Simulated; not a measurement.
**Si: a line through an energy map**

One line of a two-coordinate grid on Si (Fd-3m, No. 227; 2 atoms in the cell): equal normal strain along x and y is varied, at amplitude of mode 4 (503 cm⁻¹) = −0.024 Å.

Computed with an electronic-structure code (DFT PBE, scalar-relativistic, plane waves, PAW, unless a step's input says otherwise).

8 further runs of the same task are left out: 8 set aside as unsound or not needed.

### Step 1. The system as given

Symmetry: Fd-3m, No. 227, cubic system. Conventional cell: a = 5.470 Å, b = 5.470 Å, c = 5.470 Å, α = 90.00°, β = 90.00°, γ = 90.00°. Si (site symmetry -43m) has 4 Si at 2.37 Å as nearest neighbours.

Structure file:

```
CELL_PARAMETERS angstrom
0.00000 2.73488 2.73488
2.73488 0.00000 2.73488
2.73488 2.73488 0.00000
ATOMIC_POSITIONS crystal
Si 0.50000 0.50000 0.50000
Si 0.75000 0.75000 0.75000
```

It is the result of an earlier relaxation at this level (volume 20.46 Å³/atom; gap on the mesh: 0.62 eV).

### Step 2. Plan of the line

The energy is mapped over a normal mode and a strain (zone-centre modes of the cell shown) (x along [1 0 0], y along [0 1 0], z along [0 0 1] of the conventional cell).

First coordinate, amplitude of mode 4 (503 cm⁻¹), largest displacement in the unstrained cell: 11 values from −0.060 Å. Second coordinate, equal normal strain along x and y: 7 values from −4.00 %.

Nothing else is relaxed (the pattern is fixed in fractional coordinates). Energies count from the relaxed high-symmetry cell. Points are written as (first, second).

The modes come from a phonon run on the reference cell, made beforehand.

Displacement patterns for an amplitude of 1 (Å):

```
atom      x1     y1     z1
 Si1   1.000  0.000  0.000
 Si2  -1.000  0.000  0.000
```

### Step 3. Grid point (−0.024 Å, −4.00 %)

The input, input.yaml:

```yaml
crystal:
  lattice:
    - [0.0, 2.6254859681, 2.7348812168]
    - [2.6254859681, 0.0, 2.7348812168]
    - [2.6254859681, 2.6254859681, 0.0]
  atoms:
    - { symbol: Si, position: [0.5043877591, 0.4956122409, 0.4956122409] }
    - { symbol: Si, position: [0.7456122409, 0.7543877591, 0.7543877591] }
basis:
  ecutwfc: 420
kpoints:
  mp_grid: { grid: [8, 8, 8] }
hamiltonian:
  xc: pbe
  pseudopotentials: { kind: paw }
scf:
  occupations: { method: gaussian, width: 0.05 }
output:
  forces: true
  stress: true
  eigenvalues: true
```

Run with:

```sh
$ dft run input.yaml --threads 1 --pin off --max-ram 2048MiB --backend cpu --events-out ev --progress --plain --runs-dir out
```

The program printed, shortened:

```text
Warning: RAYON_NUM_THREADS=1 ignored (pool sized by the plan → 1); use --threads N
[...]
Pseudopotentials: kind: paw
Pseudopotential: Si, paw, valence charge 4, recommended cutoff 420 eV (normal), Si.paw
Functional definition: PBE
[...]
Crystal: 2 atoms, lattice volume = 37.704 Å³
Basis set: ecut = 420 eV, 741 PW (Γ), exchange–correlation on 54×54×50 points (8 copies of the dense FFT grid, shifted against one another)
Bands: 8, of which v1, the nominal top of the filled ones, is band 4 counted from 1 (3 counted from 0)
Symmetry: 4 space group operations
Space group: C2/c (ITA 15), of the structure as read, at distance tolerance 3.4e-5 Å
k-points: 150 of 512
[...]
SCF iter   1: F=—  HF=-1271.505940 eV  |F-HF|=—  |Δ(HF+E_count)|=         —  Δρ=1.03e-3  dr2=4.48e-4  ethr=1.77e-3  ⟨swp⟩=6.0  Hψ=10834  notcnv=0
[...]
SCF iter   6: F=-1271.506200 eV  HF=-1271.506200 eV  |F-HF|=2.93e-11  |Δ(HF+E_count)|=  8.60e-10  Δρ=4.94e-7  dr2=7.40e-11  ethr=5.01e-11  ⟨swp⟩=1.4  Hψ=3678  notcnv=0
[...]
SCF converged after 6 iterations
Free energy (F): -1271.506200 eV
[...]
E sigma→0 (E₀):  -1271.506187 eV
Entropy (-TS):   -0.000026 eV (-0.013 meV/atom)
Fermi energy:    7.171360 eV
[...]
--- Forces (eV/Å), atoms counted from 1 ---
  atom   1  Si     0.69490940     0.00000000     0.00000000
  atom   2  Si    -0.69490940     0.00000000     0.00000000
[...]
--- Stress (GPa, compression-positive) ---
        9.950955       0.000000       0.000000
        0.000000      10.136001      -2.519778
        0.000000      -2.519778       5.964300
  P = ⅓ Tr σ = 8.6838 GPa (86.838 kbar)
--- Band table (eV; the first three rows and the last of 150) ---
  k-point 0: bands = ["-5.5060", "6.5582", "6.9948", "7.1093", "9.3506", "9.4193", "9.6413", "10.9222"]
[...]
```

Wall time 4.9 s (1 thread of Arm Neoverse N1, shared host); peak memory 0.31 GiB.

On the map this point reads 110 meV.

### Step 4. Changed: basis.precision f64, pseudopotentials.kind nc, eigensolver.kind davidson, ecutwfc left out

Changes to input.yaml since step 3:

```diff
@@ -9,3 +9,3 @@
 basis:
-  ecutwfc: 420
+  precision: f64
 kpoints:
@@ -14,8 +14,9 @@
   xc: pbe
-  pseudopotentials: { kind: paw }
+  pseudopotentials: { kind: nc }
 scf:
   occupations: { method: gaussian, width: 0.05 }
+  eigensolver: { kind: davidson }
 output:
   forces: true
+  eigenvalues: true
   stress: true
-  eigenvalues: true
```

Run with:

```sh
$ dft run input.yaml --threads 1 --pin off --max-ram 2048MiB --backend cpu --events-out ev --progress --plain --runs-dir out
```

The program printed, shortened:

```text
Warning: RAYON_NUM_THREADS=1 ignored (pool sized by the plan → 1); use --threads N
[...]
Pseudopotentials: kind: nc
Pseudopotential: Si, nc, valence charge 4, recommended cutoff 489.804952 eV (normal), Si.nc.paw
Functional definition: PBE
[...]
Crystal: 2 atoms, lattice volume = 37.704 Å³
Basis set: ecut = 489.804952 eV, 909 PW (Γ), exchange–correlation on 60×60×54 points (8 copies of the dense FFT grid, shifted against one another)
Bands: 8, of which v1, the nominal top of the filled ones, is band 4 counted from 1 (3 counted from 0)
Symmetry: 4 space group operations
Space group: C2/c (ITA 15), of the structure as read, at distance tolerance 3.4e-5 Å
k-points: 150 of 512
[...]
SCF iter   1: F=—  HF=-230.315675 eV  |F-HF|=—  |Δ(HF+E_count)|=         —  Δρ=5.00e-2  dr2=8.57e-1  ethr=1.00e-1  ⟨swp⟩=5.5  Hψ=4545  notcnv=0
[...]
SCF iter   5: F=-230.129885 eV  HF=-230.129885 eV  |F-HF|=1.16e-7  |Δ(HF+E_count)|=   6.02e-6  Δρ=2.10e-5  dr2=8.61e-8  ethr=4.72e-8  ⟨swp⟩=3.5  Hψ=2522  notcnv=0  defer=19
[...]
SCF converged after 5 iterations
Free energy (F): -230.129885 eV
[...]
E sigma→0 (E₀):  -230.129872 eV
Entropy (-TS):   -0.000027 eV (-0.013 meV/atom)
Fermi energy:    7.172649 eV
[...]
--- Forces (eV/Å), atoms counted from 1 ---
  atom   1  Si     0.69560060     0.00000000     0.00000000
  atom   2  Si    -0.69560060     0.00000000     0.00000000
[...]
--- Stress (GPa, compression-positive) ---
        9.855747       0.000000       0.000000
        0.000000      10.040804      -2.524453
        0.000000      -2.524453       5.859848
  P = ⅓ Tr σ = 8.5855 GPa (85.855 kbar)
--- Band table (eV; the first three rows and the last of 150) ---
  k-point 0: bands = ["-5.5100", "6.5619", "6.9971", "7.1107", "9.3465", "9.4153", "9.6387", "10.8993"]
[...]
```

Run time: 7.8 s. Hardware: 1 thread of Arm Neoverse N1, shared host; peak memory 0.26 GiB.

| run | ending | energy change | pressure (GPa) | gap (eV) | force (eV/Å) | cycles | time |
| --- | --- | --- | --- | --- | --- | --- | --- |
| step 3 | converged | - | 8.7 | 0.14 | 0.69 | 6 | 4.9 s |
| variant | converged | not comparable | 8.6 | 0.14 | 0.70 | 5 | 7.8 s |

A change of potentials puts the total energy on another scale; pressure, gap, moments and forces, where computed, barely move. Cost: 5 SCF cycles against 6, 7.8 s against 4.9 s.

### Step 5. The run at (−0.024 Å, −2.67 %)

Changes to input.yaml since step 3:

```diff
@@ -2,5 +2,5 @@
   lattice:
-    - [0.0, 2.6254859681, 2.7348812168]
-    - [2.6254859681, 0.0, 2.7348812168]
-    - [2.6254859681, 2.6254859681, 0.0]
+    - [0.0, 2.6618598883, 2.7348812168]
+    - [2.6618598883, 0.0, 2.7348812168]
+    - [2.6618598883, 2.6618598883, 0.0]
   atoms:
@@ -21 +21,5 @@
   eigenvalues: true
+  write_density: true
+  write_potential: true
+  elf: true
+  volumetric_format: npy
```

Run with:

```sh
$ dft run input.yaml --threads 1 --pin off --max-ram 2048MiB --backend cpu --events-out ev --progress --plain --runs-dir out
```

The program printed, shortened:

```text
[...]
SCF converged after 6 iterations
Free energy (F): -1271.559835 eV
[...]
E sigma→0 (E₀):  -1271.559835 eV
Entropy (-TS):   -0.000001 eV (-0.000 meV/atom)
Fermi energy:    6.913014 eV
[...]
--- Forces (eV/Å), atoms counted from 1 ---
  atom   1  Si     0.67271591     0.00000000     0.00000000
  atom   2  Si    -0.67271591     0.00000000     0.00000000
[...]
--- Stress (GPa, compression-positive) ---
        6.282242       0.000000       0.000000
        0.000000       6.451202      -2.224384
        0.000000      -2.224384       3.736812
  P = ⅓ Tr σ = 5.4901 GPa (54.901 kbar)
--- Band table (eV; the first three rows and the last of 150) ---
  k-point 0: bands = ["-5.6119", "6.2985", "6.6535", "6.7975", "9.0323", "9.1164", "9.3103", "10.3096"]
[...]
```

It took 6.8 s on 1 thread of Arm Neoverse N1, shared host; peak memory 0.32 GiB.

Axes a, b and c in the maps are those of this run's conventional cell (a, b, c = 5.324, 5.324, 3.816 Å).

Density in a lattice plane of the grid's cell (edges 5.32 and 3.82 Å, at 0.000 of the third edge), which holds Si.

Ten even steps from '0' (0.02 e/Å³) to '9' (0.60 e/Å³):
```
000001235542135664311000
000001123444568975421100
000000112345689997542110
100000001124579998654321
110000000112457986544432
210000000011346653124553
210000000001245531013554
210000000011346653124553
110000000112457986544432
100000001124579998654321
000000112345689997542110
000001123444568975421100
000001235542135664311000
000001245531013554210000
```
Columns run along the first of these edges and rows up along the second, over one cell in 24 and 14 even steps from the bottom left corner. Atoms in the plane (fractional): Si at (0.50, 0.00), Si at (0.75, 0.50).

ELF in the same plane.

Ten even steps from '0' (0.01) to '9' (0.95):
```
000012466532334677642000
000001345533468998753110
000000134445799999864321
100000012346899999754443
310000001135789986433554
421000000024677643323566
531000000013566423533566
421000000024677653323566
310000001135789986433554
100000012346899999754443
000000134445799999864321
000001345533468998753110
000012466532335677642000
000013566533532466531000
```
Columns run along the first of these edges and rows up along the second, over one cell in 24 and 14 even steps from the bottom left corner. Atoms in the plane (fractional): Si at (0.50, 0.00), Si at (0.75, 0.50).

Both are smooth fields of the valence electrons: close to the nuclei they are not physical.

The highest ELF values outside the cores: 0.96 on the Si–Si line, 1.1 Å from Si.

On the map this point reads 57 meV.

### Step 6. Variant: eigensolver.kind davidson

Changes to input.yaml since step 5:

```diff
@@ -17,9 +17,6 @@
   occupations: { method: gaussian, width: 0.05 }
+  eigensolver: { kind: davidson }
 output:
   forces: true
+  eigenvalues: true
   stress: true
-  eigenvalues: true
-  write_density: true
-  write_potential: true
-  elf: true
-  volumetric_format: npy
```

Run with:

```sh
$ dft run input.yaml --threads 1 --pin off --max-ram 2048MiB --backend cpu --events-out ev --progress --plain --runs-dir out
```

The program printed, shortened:

```text
Warning: RAYON_NUM_THREADS=1 ignored (pool sized by the plan → 1); use --threads N
[...]
Pseudopotentials: kind: paw
Pseudopotential: Si, paw, valence charge 4, recommended cutoff 420 eV (normal), Si.paw
Functional definition: PBE
[...]
Crystal: 2 atoms, lattice volume = 38.756 Å³
Basis set: ecut = 420 eV, 741 PW (Γ), exchange–correlation on 54×54×54 points (8 copies of the dense FFT grid, shifted against one another)
Bands: 8, of which v1, the nominal top of the filled ones, is band 4 counted from 1 (3 counted from 0)
Symmetry: 4 space group operations
Space group: C2/c (ITA 15), of the structure as read, at distance tolerance 3.4e-5 Å
k-points: 150 of 512
[...]
SCF iter   1: F=—  HF=-1271.559648 eV  |F-HF|=—  |Δ(HF+E_count)|=         —  Δρ=9.36e-4  dr2=2.68e-4  ethr=1.77e-3  ⟨swp⟩=9.3  Hψ=6581  notcnv=0
[...]
SCF iter   6: F=-1271.559835 eV  HF=-1271.559835 eV  |F-HF|=1.59e-12  |Δ(HF+E_count)|=  5.80e-10  Δρ=1.09e-7  dr2=3.55e-12  ethr=2.14e-12  ⟨swp⟩=3.1  Hψ=2423  notcnv=0  defer=1
[...]
SCF converged after 6 iterations
Free energy (F): -1271.559835 eV
[...]
E sigma→0 (E₀):  -1271.559835 eV
Entropy (-TS):   -0.000001 eV (-0.000 meV/atom)
Fermi energy:    6.913016 eV
[...]
--- Forces (eV/Å), atoms counted from 1 ---
  atom   1  Si     0.67271553     0.00000000     0.00000000
  atom   2  Si    -0.67271553     0.00000000     0.00000000
[...]
--- Stress (GPa, compression-positive) ---
        6.282239       0.000000       0.000000
        0.000000       6.451200      -2.224381
        0.000000      -2.224381       3.736807
  P = ⅓ Tr σ = 5.4901 GPa (54.901 kbar)
--- Band table (eV; the first three rows and the last of 150) ---
  k-point 0: bands = ["-5.6119", "6.2985", "6.6535", "6.7975", "9.0323", "9.1164", "9.3103", "10.3096"]
[...]
```

Wall time 6.6 s (1 thread of Arm Neoverse N1, shared host); peak memory 0.29 GiB.

| run | ending | energy change | pressure (GPa) | gap (eV) | force (eV/Å) | cycles | time |
| --- | --- | --- | --- | --- | --- | --- | --- |
| step 5 | converged | 0 | 5.5 | 0.24 | 0.67 | 6 | 6.8 s |
| variant | converged | 0.0 meV/atom | 5.5 | 0.24 | 0.67 | 6 | 6.6 s |

Energy and cycle count are those of the reference, so the change (solver) left the result and the number of cycles as they were.

### Step 7. Grid point (−0.024 Å, −1.33 %)

Changes to input.yaml since step 5:

```diff
@@ -2,5 +2,5 @@
   lattice:
-    - [0.0, 2.6618598883, 2.7348812168]
-    - [2.6618598883, 0.0, 2.7348812168]
-    - [2.6618598883, 2.6618598883, 0.0]
+    - [0.0, 2.6985072966, 2.7348812168]
+    - [2.6985072966, 0.0, 2.7348812168]
+    - [2.6985072966, 2.6985072966, 0.0]
   atoms:
@@ -21,5 +21 @@
   eigenvalues: true
-  write_density: true
-  write_potential: true
-  elf: true
-  volumetric_format: npy
```

Run with:

```sh
$ dft run input.yaml --threads 1 --pin off --max-ram 2048MiB --backend cpu --events-out ev --progress --plain --runs-dir out
```

The program printed, shortened:

```text
Warning: RAYON_NUM_THREADS=1 ignored (pool sized by the plan → 1); use --threads N
[...]
Pseudopotentials: kind: paw
Pseudopotential: Si, paw, valence charge 4, recommended cutoff 420 eV (normal), Si.paw
Functional definition: PBE
[...]
Crystal: 2 atoms, lattice volume = 39.830 Å³
Basis set: ecut = 420 eV, 757 PW (Γ), exchange–correlation on 54×54×54 points (8 copies of the dense FFT grid, shifted against one another)
Bands: 8, of which v1, the nominal top of the filled ones, is band 4 counted from 1 (3 counted from 0)
Symmetry: 4 space group operations
Space group: C2/c (ITA 15), of the structure as read, at distance tolerance 3.4e-5 Å
k-points: 150 of 512
[...]
SCF iter   1: F=—  HF=-1271.590738 eV  |F-HF|=—  |Δ(HF+E_count)|=         —  Δρ=1.06e-3  dr2=2.54e-4  ethr=1.77e-3  ⟨swp⟩=6.1  Hψ=10752  notcnv=0
[...]
SCF iter   6: F=-1271.591141 eV  HF=-1271.591141 eV  |F-HF|=1.36e-12  |Δ(HF+E_count)|=  5.29e-10  Δρ=3.79e-7  dr2=3.62e-11  ethr=5.00e-12  ⟨swp⟩=1.4  Hψ=3792  notcnv=0
[...]
SCF converged after 6 iterations
Free energy (F): -1271.591141 eV
[...]
E sigma→0 (E₀):  -1271.591141 eV
Fermi energy:    6.665913 eV
[...]
--- Forces (eV/Å), atoms counted from 1 ---
  atom   1  Si     0.64932312     0.00000000     0.00000000
  atom   2  Si    -0.64932312     0.00000000     0.00000000
[...]
--- Stress (GPa, compression-positive) ---
        2.960931       0.000000       0.000000
        0.000000       3.114509      -1.951224
        0.000000      -1.951224       1.800650
  P = ⅓ Tr σ = 2.6254 GPa (26.254 kbar)
--- Band table (eV; the first three rows and the last of 150) ---
  k-point 0: bands = ["-5.7139", "6.0369", "6.3248", "6.5057", "8.7215", "8.8252", "8.9927", "9.7063"]
[...]
```

It took 5 s on 1 thread of Arm Neoverse N1, shared host; peak memory 0.32 GiB.

Energy on the map's scale: 25 meV.

### Step 8. Grid point (−0.024 Å, 0.00 %)

Changes to input.yaml since step 7:

```diff
@@ -2,5 +2,5 @@
   lattice:
-    - [0.0, 2.6985072966, 2.7348812168]
-    - [2.6985072966, 0.0, 2.7348812168]
-    - [2.6985072966, 2.6985072966, 0.0]
+    - [0.0, 2.7348812168, 2.7348812168]
+    - [2.7348812168, 0.0, 2.7348812168]
+    - [2.7348812168, 2.7348812168, 0.0]
   atoms:
```

Run with:

```sh
$ dft run input.yaml --threads 1 --pin off --max-ram 2048MiB --backend cpu --events-out ev --progress --plain --runs-dir out
```

The program printed, shortened:

```text
[...]
SCF converged after 6 iterations
Free energy (F): -1271.601454 eV
[...]
E sigma→0 (E₀):  -1271.601454 eV
Fermi energy:    6.434112 eV
[...]
--- Forces (eV/Å), atoms counted from 1 ---
  atom   1  Si     0.62598154    -0.00000000    -0.00000000
  atom   2  Si    -0.62598154     0.00000000     0.00000000
[...]
--- Stress (GPa, compression-positive) ---
        0.011404      -0.000000      -0.000000
        0.000000       0.150422      -1.700632
       -0.000000      -1.700632       0.150422
  P = ⅓ Tr σ = 0.1041 GPa (1.041 kbar)
--- Band table (eV; the first three rows and the last of 95) ---
  k-point 0: bands = ["-5.8107", "5.7772", "6.0126", "6.2373", "8.4214", "8.5491", "8.6935", "9.1228"]
[...]
```

Run time: 3.6 s. Hardware: 1 thread of Arm Neoverse N1, shared host; peak memory 0.3 GiB.

Energy on the map's scale: 15 meV.

### Step 9. Point (−0.024 Å, 1.33 %)

Changes to input.yaml since step 8:

```diff
@@ -2,5 +2,5 @@
   lattice:
-    - [0.0, 2.7348812168, 2.7348812168]
-    - [2.7348812168, 0.0, 2.7348812168]
-    - [2.7348812168, 2.7348812168, 0.0]
+    - [0.0, 2.771255137, 2.7348812168]
+    - [2.771255137, 0.0, 2.7348812168]
+    - [2.771255137, 2.771255137, 0.0]
   atoms:
```

Run with:

```sh
$ dft run input.yaml --threads 1 --pin off --max-ram 2048MiB --backend cpu --events-out ev --progress --plain --runs-dir out
```

The program printed, shortened:

```text
[...]
SCF converged after 6 iterations
Free energy (F): -1271.592796 eV
[...]
E sigma→0 (E₀):  -1271.592796 eV
Fermi energy:    6.164647 eV
[...]
--- Forces (eV/Å), atoms counted from 1 ---
  atom   1  Si     0.60259868     0.00000000     0.00000000
  atom   2  Si    -0.60259868     0.00000000     0.00000000
[...]
--- Stress (GPa, compression-positive) ---
       -2.618696       0.000000       0.000000
        0.000000      -2.493572      -1.469381
        0.000000      -1.469381      -1.259601
  P = ⅓ Tr σ = -2.1240 GPa (-21.240 kbar)
--- Band table (eV; the first three rows and the last of 150) ---
  k-point 0: bands = ["-5.9032", "5.5182", "5.7136", "5.9880", "8.1286", "8.2850", "8.4100", "8.5553"]
[...]
```

It took 5 s on 1 thread of Arm Neoverse N1, shared host; peak memory 0.32 GiB.

That is 24 meV from the zero.

[end of part 1 of 2]
